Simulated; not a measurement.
# Ga3Se: a frozen normal mode

Aim: for Ga3Se, trace the energy along mode 4.

Method: DFT PBE+D3(BJ), scalar-relativistic, plane waves, PAW.

3 further runs of the same task are left out: 3 set aside as unsound or not needed.

## 1. Starting point

It takes space group Pm-3m (No. 221, cubic). Conventional cell: a = 4.324 Å, b = 4.324 Å, c = 4.324 Å, α = 90.00°, β = 90.00°, γ = 90.00°. Ga (site symmetry 4/mmm) has 8 Ga at 3.06 Å and 4 Se at 3.06 Å as nearest neighbours. Se (site symmetry m-3m) has 12 Ga at 3.06 Å as nearest neighbours.

Coordinates:

```cif
data_structure
_symmetry_space_group_name_H-M 'Pm-3m'
_symmetry_Int_Tables_number 221
_cell_length_a 4.3236
_cell_length_b 4.3236
_cell_length_c 4.3236
_cell_angle_alpha 90.000
_cell_angle_beta 90.000
_cell_angle_gamma 90.000
_cell_volume 80.82
loop_
_atom_site_label
_atom_site_type_symbol
_atom_site_symmetry_multiplicity
_atom_site_Wyckoff_symbol
_atom_site_fract_x
_atom_site_fract_y
_atom_site_fract_z
_atom_site_occupancy
Ga1 Ga 3 c 0.00000 0.50000 0.50000 1
Se1 Se 1 a 0.00000 0.00000 0.00000 1
```

It goes back to an entry of the Materials Project, which need not be the stable form.

It is built from the cell relaxed beforehand with the same method (20.21 Å³/atom).

## 2. The reference cell

The cell is repeated 2 times, 8 atoms in all. Reference values: F = -33639.1281 eV; pressure 0.04 GPa; largest force 0.000 eV/Å; gap on the mesh none (metal). It was computed beforehand with the settings of the runs below.

## 3. Setting up a frozen normal mode

Mode 4 of the phonon run on this cell, counted from the lowest, is frozen in: each atom moves by x times its row below, so x is the largest displacement.

```
atom     ux      uy     uz
 Ga1  0.000  -0.132  0.000
 Ga2  0.000  -0.132  0.000
 Ga3  0.000  -0.869  0.000
 Ga4  0.000  -0.869  0.000
 Ga5  0.000  -0.132  0.000
 Ga6  0.000  -0.132  0.000
 Se7  0.000   1.000  0.000
 Se8  0.000   1.000  0.000
```

## 4. Point x = -0.400 Å

File input.yaml:

```yaml
crystal:
  lattice:
    - [4.3236103157, 0.0, 0.0]
    - [0.0, 4.3236103157, 0.0]
    - [0.0, 0.0, 8.6472206315]
  atoms:
    - { symbol: Ga, position: [0.0, 0.5122136015, 0.25] }
    - { symbol: Ga, position: [0.0, 0.5122136015, 0.75] }
    - { symbol: Ga, position: [0.5, 0.080375811, 0.25] }
    - { symbol: Ga, position: [0.5, 0.080375811, 0.75] }
    - { symbol: Ga, position: [0.5, 0.5121970114, 0.0] }
    - { symbol: Ga, position: [0.5, 0.5121970114, 0.5] }
    - { symbol: Se, position: [0.0, -0.0925152756, 0.0] }
    - { symbol: Se, position: [0.0, -0.0925152756, 0.5] }
basis:
  ecutwfc: 420
kpoints:
  mp_grid: { grid: [12, 12, 6] }
hamiltonian:
  xc: pbe
  dispersion: d3bj
scf:
  occupations: { method: gaussian, width: 0.15 }
output:
  forces: true
  stress: true
  eigenvalues: true
```

The run is started by

```console
dft run input.yaml --threads 2 --pin off --max-ram 5120MiB --backend cpu --events-out ev --progress --plain --runs-dir out
```

The program printed, shortened:

```text
Warning: RAYON_NUM_THREADS=2 ignored (pool sized by the plan → 2); use --threads N
[...]
Pseudopotentials: kind: paw
Pseudopotential: Ga, paw, valence charge 13, recommended cutoff 420 eV (normal), Ga.paw
Pseudopotential: Se, paw, valence charge 16, recommended cutoff 420 eV (normal), Se.paw
Functional definition: PBE
[...]
Crystal: 8 atoms, lattice volume = 161.648 Å³
Basis set: ecut = 420 eV, 3117 PW (Γ), exchange–correlation on 60×60×120 points (8 copies of the dense FFT grid, shifted against one another)
Bands: 66, of which v1, the nominal top of the filled ones, is band 55 counted from 1 (54 counted from 0)
Symmetry: 8 space group operations
Space group: Pmm2 (ITA 25), of the structure as read, at distance tolerance 5.4e-5 Å
k-points: 196 of 864 (time reversal used)
[...]
SCF iter   1: F=—  HF=-33639.060186 eV  |F-HF|=—  |Δ(HF+E_count)|=         —  Δρ=1.51e-3  dr2=3.25e-3  ethr=1.77e-3  ⟨swp⟩=5.9  Hψ=44919  notcnv=0  defer=15
[...]
SCF iter   8: F=-33639.057610 eV  HF=-33639.057610 eV  |F-HF|=7.28e-9  |Δ(HF+E_count)|=   7.89e-9  Δρ=2.13e-6  dr2=1.14e-8  ethr=9.09e-11  ⟨swp⟩=7.8  Hψ=53407  notcnv=0
[...]
SCF converged after 8 iterations
Free energy (F): -33639.057610 eV
[...]
E sigma→0 (E₀):  -33639.038262 eV
Entropy (-TS):   -0.038696 eV (-4.837 meV/atom)
Fermi energy:    9.672327 eV
[...]
--- Forces (eV/Å), atoms counted from 1 ---
  atom   1  Ga    -0.00000000    -0.08181523     0.00000000
  atom   2  Ga     0.00000000    -0.08181523     0.00000000
  atom   3  Ga     0.00000000    -0.09104754     0.00000000
  atom   4  Ga     0.00000000    -0.09104754     0.00000000
  atom   5  Ga    -0.00000000    -0.08169004     0.00000000
  atom   6  Ga    -0.00000000    -0.08169004     0.00000000
  atom   7  Se     0.00000000     0.25458188    -0.00000000
  atom   8  Se     0.00000000     0.25458188    -0.00000000
[...]
--- Stress (GPa, compression-positive) ---
        1.405834       0.000000       0.000000
       -0.000000      -0.525607       0.000000
        0.000000       0.000000       1.406546
  P = ⅓ Tr σ = 0.7623 GPa (7.623 kbar)
--- Band table (eV; the first three rows and the last of 196) ---
[...]
```

Wall time 46 s (2 threads of Intel Xeon 6975P-C (Granite Rapids), shared host); peak memory 1.5 GiB.

## 5. x = 0.300 Å

File input.yaml:

```yaml
crystal:
  lattice:
    - [4.3236103157, 0.0, 0.0]
    - [0.0, 4.3236103157, 0.0]
    - [0.0, 0.0, 8.6472206315]
  atoms:
    - { symbol: Ga, position: [0.0, 0.4908397989, 0.25] }
    - { symbol: Ga, position: [0.0, 0.4908397989, 0.75] }
    - { symbol: Ga, position: [0.5, -0.0602818583, 0.25] }
    - { symbol: Ga, position: [0.5, -0.0602818583, 0.75] }
    - { symbol: Ga, position: [0.5, 0.4908522415, 0.0] }
    - { symbol: Ga, position: [0.5, 0.4908522415, 0.5] }
    - { symbol: Se, position: [0.0, 0.0693864567, 0.0] }
    - { symbol: Se, position: [0.0, 0.0693864567, 0.5] }
basis:
  ecutwfc: 420
kpoints:
  mp_grid: { grid: [12, 12, 6] }
hamiltonian:
  xc: pbe
  dispersion: d3bj
scf:
  occupations: { method: gaussian, width: 0.15 }
output:
  forces: true
  stress: true
  eigenvalues: true
  write_density: true
  write_potential: true
  elf: true
  volumetric_format: npy
```

The run is started by

```console
dft run input.yaml --threads 2 --pin off --max-ram 5120MiB --backend cpu --events-out ev --progress --plain --runs-dir out
```

The program printed:

```text
[... 33 lines left out ...]
SCF 1 converged in 8 iterations: F = -33639.105522 eV  dr2 = 2.49e-8
SCF converged after 8 iterations
Free energy (F): -33639.105522 eV
Harris-Foulkes:  -33639.105522 eV  (|F-HF|=6.84e-8)
Internal energy: -33639.068640 eV  (E = F + TS)
E sigma→0 (E₀):  -33639.087081 eV
Entropy (-TS):   -0.036882 eV (-4.610 meV/atom)
Fermi energy:    9.682909 eV
--- Per-component energies (eV) ---
  E_band       = -957.448662
  E_kinetic    = 922.670764
  E_local      = -15295.867086  (includes V_loc(G=0)·N_el)
  E_nonlocal   = 1338.225979
  E_hartree    = 7303.298261
  E_xc         = -626.393285
  E_vxc        = -546.467282  (∫ρ·V_xc dr)
  E_paw        = -15727.738028  (= ΣΔE_a)
  E_vpaw       = -1982.607191  (= ΣTr[D̂ρ^β])
  E_aug_tail   = -0.001770  (compensation charges beyond the density's cutoff)
  E_ewald      = -11550.728786
  E_disp       = -2.534690  (pairwise vdW)
  E_smearing   = -0.036882  (= −TS)
  E_closure    = 0.000000  (closes the sum)
  Σ components = -33639.105522   (vs F -33639.105522, Δ=0.00e0)
--- Forces (eV/Å), atoms counted from 1 ---
  atom   1  Ga     0.00000000     0.02631888     0.00000000
  atom   2  Ga     0.00000000     0.02631888     0.00000000
  atom   3  Ga     0.00000000     0.04615942    -0.00000000
  atom   4  Ga     0.00000000     0.04615942    -0.00000000
  atom   5  Ga     0.00000000     0.02624468     0.00000000
  atom   6  Ga     0.00000000     0.02624468     0.00000000
  atom   7  Se     0.00000000    -0.09874128     0.00000000
  atom   8  Se     0.00000000    -0.09874128     0.00000000
  max |Σ_I F_I| component: 3.66e-5 eV/Å
--- Stress (GPa, compression-positive) ---
        0.894130      -0.000000       0.000000
        0.000000      -0.528954       0.000000
        0.000000       0.000000       0.894450
  P = ⅓ Tr σ = 0.4199 GPa (4.199 kbar)
--- Band table (eV; the first three rows and the last of 196) ---
  k-point 0: bands = ["-38.5239", "-38.5238", "-38.5231", "-38.5231", "-38.5178", "-38.5178", "-38.5178", "-38.5178", "-38.5152", "-38.5152", "-5.4847", "-5.4378", "-5.4078", "-5.4078", "-5.3859", "-5.3854", "-5.3787", "-5.3443", "-5.3283", "-5.3178", "-5.3117", "-5.3095", "-5.3046", "-5.2924", "-5.2924", "-5.2842", "-5.2803", "-5.2803", "-5.2076", "-5.1878", "-5.1870", "-5.1688", "-5.1686", "-5.1441", "-5.1422", "-5.1315", "-5.1232", "-5.0753", "-5.0753", "-5.0743", "-4.3788", "-3.9286", "0.6606", "1.9609", "4.3248", "5.3349", "5.4941", "5.4941", "6.4404", "6.5055", "6.8526", "7.4245", "7.4883", "8.0950", "9.2545", "10.2476", "10.8560", "11.2717", "11.2717", "11.3315", "13.7179", "13.8669", "14.0757", "14.0757", "14.1366", "14.1527"]
  k-point 1: bands = ["-38.5239", "-38.5238", "-38.5231", "-38.5231", "-38.5178", "-38.5178", "-38.5178", "-38.5178", "-38.5152", "-38.5152", "-5.4797", "-5.4337", "-5.4063", "-5.4034", "-5.3964", "-5.3876", "-5.3761", "-5.3472", "-5.3393", "-5.3274", "-5.3238", "-5.3154", "-5.3026", "-5.2914", "-5.2817", "-5.2817", "-5.2726", "-5.2635", "-5.2099", "-5.1875", "-5.1873", "-5.1720", "-5.1550", "-5.1496", "-5.1441", "-5.1308", "-5.1241", "-5.0797", "-5.0752", "-5.0744", "-4.3536", "-3.9650", "0.7578", "1.8929", "4.3191", "5.1312", "5.4109", "5.5399", "6.3284", "6.3457", "7.1812", "7.6234", "7.6803", "8.0843", "9.4186", "10.2484", "10.8555", "11.1131", "11.1668", "11.4708", "12.9299", "13.7503", "13.8724", "13.9478", "14.0067", "14.0594"]
  k-point 2: bands = ["-38.5239", "-38.5238", "-38.5231", "-38.5231", "-38.5178", "-38.5178", "-38.5178", "-38.5178", "-38.5152", "-38.5152", "-5.4654", "-5.4216", "-5.4193", "-5.4019", "-5.3936", "-5.3911", "-5.3706", "-5.3687", "-5.3567", "-5.3414", "-5.3251", "-5.3191", "-5.2975", "-5.2905", "-5.2855", "-5.2850", "-5.2511", "-5.2285", "-5.2175", "-5.1898", "-5.1858", "-5.1667", "-5.1646", "-5.1496", "-5.1370", "-5.1269", "-5.1265", "-5.0922", "-5.0749", "-5.0745", "-4.2816", "-4.0588", "1.0196", "1.6856", "4.3289", "4.6893", "5.5341", "5.6729", "6.0218", "6.1244", "7.4333", "7.7545", "8.2804", "8.3414", "9.8357", "10.3844", "10.3911", "10.8471", "11.3205", "11.5547", "11.9631", "13.2326", "13.6131", "13.6951", "13.7665", "13.8738"]
  k-point 195: bands = ["-38.5238", "-38.5238", "-38.5231", "-38.5231", "-38.5179", "-38.5179", "-38.5179", "-38.5179", "-38.5151", "-38.5151", "-5.5063", "-5.5063", "-5.3529", "-5.3529", "-5.3498", "-5.3498", "-5.3459", "-5.3459", "-5.3352", "-5.3352", "-5.3199", "-5.3199", "-5.3112", "-5.3112", "-5.2787", "-5.2787", "-5.2463", "-5.2463", "-5.2383", "-5.2383", "-5.1825", "-5.1825", "-5.1507", "-5.1507", "-5.1457", "-5.1457", "-5.1396", "-5.1396", "-5.1293", "-5.1293", "-3.3854", "-3.3854", "2.9356", "2.9356", "3.0350", "3.0350", "3.2217", "3.2217", "5.1547", "5.1547", "6.8542", "6.8542", "7.0057", "7.0057", "7.7920", "7.7920", "11.5796", "11.5796", "13.3545", "13.3545", "13.3593", "13.3593", "15.5330", "15.5330", "16.3534", "16.3534"]
```

It took 60 s on 2 threads of Intel Xeon 6975P-C (Granite Rapids), shared host; peak memory 1.5 GiB.

Density in a lattice plane of the grid's cell (edges 4.32 and 8.65 Å, at 0.000 of the third edge), which holds Ga and Se.

Values in e/Å³, 12 rows by 6 columns:
```
 1.25  0.99  0.25  0.12  0.09  0.26
 0.14  0.18  0.37  1.17  0.29  0.10
 0.08  0.12  1.51 51.06  0.96  0.10
 0.14  0.18  0.37  1.17  0.29  0.10
 1.25  0.99  0.25  0.12  0.09  0.26
20.14 11.43  0.37  0.09  0.07  0.51
 1.25  0.99  0.25  0.12  0.09  0.26
 0.14  0.18  0.37  1.17  0.29  0.10
 0.08  0.12  1.51 51.06  0.96  0.10
 0.14  0.18  0.37  1.17  0.29  0.10
 1.25  0.99  0.25  0.12  0.09  0.26
20.14 11.43  0.37  0.09  0.07  0.51
```
Columns run along the first of these edges and rows up along the second, over one cell in 6 and 12 even steps from the bottom left corner. Atoms in the plane (fractional): Ga at (0.49, 0.25), Ga at (0.49, 0.75), Se at (0.07, 0.00), Se at (0.07, 0.50).

ELF in the same plane.

Ten even steps from '0' (0.05) to '9' (0.80):
```
768972000499
999742221258
665422333214
112221013310
001220603320
112221013310
665422333214
999742221258
768972000499
315973001699
768972000499
999742221258
665422333214
112221013310
001220603320
112221013310
665422333214
999742221258
768972000499
315973001699
```
Columns run along the first of these edges and rows up along the second, over one cell in 12 and 20 even steps from the bottom left corner. Atoms in the plane (fractional): Ga at (0.49, 0.25), Ga at (0.49, 0.75), Se at (0.07, 0.00), Se at (0.07, 0.50).

Both are smooth fields of the valence electrons: close to the nuclei they are not physical.

The highest ELF values outside the cores: 0.81 in the shell around Se, 0.9 Å from Se.

## 6. Changing settings: dr2_threshold 1.0e-06, chi_scale 0.3

input.yaml: that of step 5 with these lines changed.

```diff
@@ -23,9 +23,7 @@
   occupations: { method: gaussian, width: 0.15 }
+  convergence: { dr2_threshold: 1.0e-06 }
+  initial_density: { chi_scale: 0.3 }
 output:
   forces: true
+  eigenvalues: true
   stress: true
-  eigenvalues: true
-  write_density: true
-  write_potential: true
-  elf: true
-  volumetric_format: npy
```

The run is started by

```console
dft run input.yaml --threads 2 --pin off --max-ram 5120MiB --backend cpu --events-out ev --progress --plain --runs-dir out
```

The program printed, shortened:

```text
Warning: scf.convergence.dr2_threshold = 1e-6 eV is looser than this run's default, which is 1e-7 eV or tighter. The error in the forces grows as the threshold's square root, so leave the key out unless less accurate forces are enough
Warning: output.stress: scf.convergence.dr2_threshold = 1e-6 eV is looser than the 8e-10 eV advised for a printed stress (1e-10 eV for each atom of the cell: 8). What an SCF threshold leaves in a stress goes as its square root, and in the free energy as the threshold itself, and one [...]
Warning: RAYON_NUM_THREADS=2 ignored (pool sized by the plan → 2); use --threads N
[...]
[... 4 set-up lines as earlier in the session ...]
[...]
Crystal: 8 atoms, lattice volume = 161.648 Å³
Basis set: ecut = 420 eV, 3117 PW (Γ), exchange–correlation on 60×60×120 points (8 copies of the dense FFT grid, shifted against one another)
Bands: 66, of which v1, the nominal top of the filled ones, is band 55 counted from 1 (54 counted from 0)
[...]
k-points: 196 of 864 (time reversal used)
[...]
SCF iter   1: F=—  HF=-33671.716070 eV  |F-HF|=—  |Δ(HF+E_count)|=         —  Δρ=1.56e-1  dr2=1.10e2  ethr=3.10e-3  ⟨swp⟩=5.4  Hψ=41066  notcnv=0  defer=6
[...]
SCF iter  11: F=-33639.105522 eV  HF=-33639.105522 eV  |F-HF|=2.30e-7  |Δ(HF+E_count)|=   5.08e-7  Δρ=1.43e-5  dr2=5.71e-7  ethr=9.09e-10  ⟨swp⟩=10.6  Hψ=64913  notcnv=0
[...]
SCF converged after 11 iterations
Free energy (F): -33639.105522 eV
[...]
E sigma→0 (E₀):  -33639.087082 eV
Entropy (-TS):   -0.036880 eV (-4.610 meV/atom)
Fermi energy:    9.682942 eV
[...]
--- Forces (eV/Å), atoms counted from 1 ---
  atom   1  Ga    -0.00000000     0.02613876     0.00000000
  atom   2  Ga    -0.00000000     0.02613876     0.00000000
  atom   3  Ga    -0.00000000     0.04637816     0.00000000
  atom   4  Ga    -0.00000000     0.04637816     0.00000000
  atom   5  Ga     0.00000000     0.02606334    -0.00000000
  atom   6  Ga     0.00000000     0.02606334    -0.00000000
  atom   7  Se     0.00000000    -0.09909703     0.00000000
  atom   8  Se     0.00000000    -0.09909703     0.00000000
[...]
--- Stress (GPa, compression-positive) ---
        0.894262       0.000000       0.000000
        0.000000      -0.529675       0.000000
        0.000000       0.000000       0.894583
  P = ⅓ Tr σ = 0.4197 GPa (4.197 kbar)
--- Band table (eV; the first three rows and the last of 196) ---
[...]
```

Wall time 69 s (2 threads of Intel Xeon 6975P-C (Granite Rapids), shared host); peak memory 1.5 GiB.

| run | ending | energy change | pressure (GPa) | gap (eV) | force (eV/Å) | cycles | time |
| --- | --- | --- | --- | --- | --- | --- | --- |
| step 5 | converged | 0 | 0.4 | 0.00 | 0.10 | 8 | 60 s |
| variant | converged | 0.0 meV/atom | 0.4 | 0.00 | 0.10 | 11 | 69 s |

With the changed convergence setting and start the energy agrees within 0.5 meV/atom.

## 7. Point x = -0.200 Å

File input.yaml:

```yaml
crystal:
  lattice:
    - [4.3236103157, 0.0, 0.0]
    - [0.0, 4.3236103157, 0.0]
    - [0.0, 0.0, 8.6472206315]
  atoms:
    - { symbol: Ga, position: [0.0, 0.5061068007, 0.25] }
    - { symbol: Ga, position: [0.0, 0.5061068007, 0.75] }
    - { symbol: Ga, position: [0.5, 0.0401879055, 0.25] }
    - { symbol: Ga, position: [0.5, 0.0401879055, 0.75] }
    - { symbol: Ga, position: [0.5, 0.5060985057, 0.0] }
    - { symbol: Ga, position: [0.5, 0.5060985057, 0.5] }
    - { symbol: Se, position: [0.0, -0.0462576378, 0.0] }
    - { symbol: Se, position: [0.0, -0.0462576378, 0.5] }
basis:
  ecutwfc: 420
kpoints:
  mp_grid: { grid: [12, 12, 6] }
hamiltonian:
  xc: pbe
  dispersion: d3bj
scf:
  occupations: { method: gaussian, width: 0.15 }
output:
  forces: true
  stress: true
  eigenvalues: true
```

The run is started by

```console
dft run input.yaml --threads 2 --pin off --max-ram 5120MiB --backend cpu --events-out ev --progress --plain --runs-dir out
```

The program printed, shortened:

```text
[...]
SCF converged after 7 iterations
Free energy (F): -33639.122863 eV
[...]
E sigma→0 (E₀):  -33639.104883 eV
Entropy (-TS):   -0.035960 eV (-4.495 meV/atom)
Fermi energy:    9.674736 eV
[...]
--- Forces (eV/Å), atoms counted from 1 ---
  atom   1  Ga     0.00000000    -0.00726201     0.00000000
  atom   2  Ga     0.00000000    -0.00726201     0.00000000
  atom   3  Ga     0.00000000    -0.01295271     0.00000000
  atom   4  Ga     0.00000000    -0.01295271     0.00000000
  atom   5  Ga     0.00000000    -0.00722179     0.00000000
  atom   6  Ga     0.00000000    -0.00722179     0.00000000
  atom   7  Se     0.00000000     0.02753688     0.00000000
  atom   8  Se     0.00000000     0.02753688     0.00000000
[...]
--- Stress (GPa, compression-positive) ---
        0.471997       0.000000       0.000000
        0.000000      -0.313390       0.000000
        0.000000       0.000000       0.472112
  P = ⅓ Tr σ = 0.2102 GPa (2.102 kbar)
--- Band table (eV; the first three rows and the last of 196) ---
[...]
```

It took 43 s on 2 threads of Intel Xeon 6975P-C (Granite Rapids), shared host; peak memory 1.5 GiB.

## 8. At x = 0.100 Å

File input.yaml:

```yaml
crystal:
  lattice:
    - [4.3236103157, 0.0, 0.0]
    - [0.0, 4.3236103157, 0.0]
    - [0.0, 0.0, 8.6472206315]
  atoms:
    - { symbol: Ga, position: [0.0, 0.4969465996, 0.25] }
    - { symbol: Ga, position: [0.0, 0.4969465996, 0.75] }
    - { symbol: Ga, position: [0.5, -0.0200939528, 0.25] }
    - { symbol: Ga, position: [0.5, -0.0200939528, 0.75] }
    - { symbol: Ga, position: [0.5, 0.4969507472, 0.0] }
    - { symbol: Ga, position: [0.5, 0.4969507472, 0.5] }
    - { symbol: Se, position: [0.0, 0.0231288189, 0.0] }
    - { symbol: Se, position: [0.0, 0.0231288189, 0.5] }
basis:
  ecutwfc: 420
kpoints:
  mp_grid: { grid: [12, 12, 6] }
hamiltonian:
  xc: pbe
  dispersion: d3bj
scf:
  occupations: { method: gaussian, width: 0.15 }
output:
  forces: true
  stress: true
  eigenvalues: true
```

The run is started by

```console
dft run input.yaml --threads 2 --pin off --max-ram 5120MiB --backend cpu --events-out ev --progress --plain --runs-dir out
```

The program printed, shortened:

```text
[...]
SCF converged after 7 iterations
Free energy (F): -33639.127145 eV
[...]
E sigma→0 (E₀):  -33639.109342 eV
Entropy (-TS):   -0.035607 eV (-4.451 meV/atom)
Fermi energy:    9.659857 eV
[...]
--- Forces (eV/Å), atoms counted from 1 ---
  atom   1  Ga     0.00000000     0.00128949     0.00000000
  atom   2  Ga     0.00000000     0.00128949     0.00000000
  atom   3  Ga    -0.00000000     0.00426081    -0.00000000
  atom   4  Ga     0.00000000     0.00426081    -0.00000000
  atom   5  Ga     0.00000000     0.00127248     0.00000000
  atom   6  Ga     0.00000000     0.00127248     0.00000000
  atom   7  Se     0.00000000    -0.00685128     0.00000000
  atom   8  Se     0.00000000    -0.00685128     0.00000000
[...]
--- Stress (GPa, compression-positive) ---
        0.153853       0.000000       0.000000
       -0.000000      -0.057871       0.000000
        0.000000       0.000000       0.153873
  P = ⅓ Tr σ = 0.0833 GPa (0.833 kbar)
--- Band table (eV; the first three rows and the last of 196) ---
[...]
```

It took 43 s on 2 threads of Intel Xeon 6975P-C (Granite Rapids), shared host; peak memory 1.5 GiB.

(Continued in part 2 of 2.)
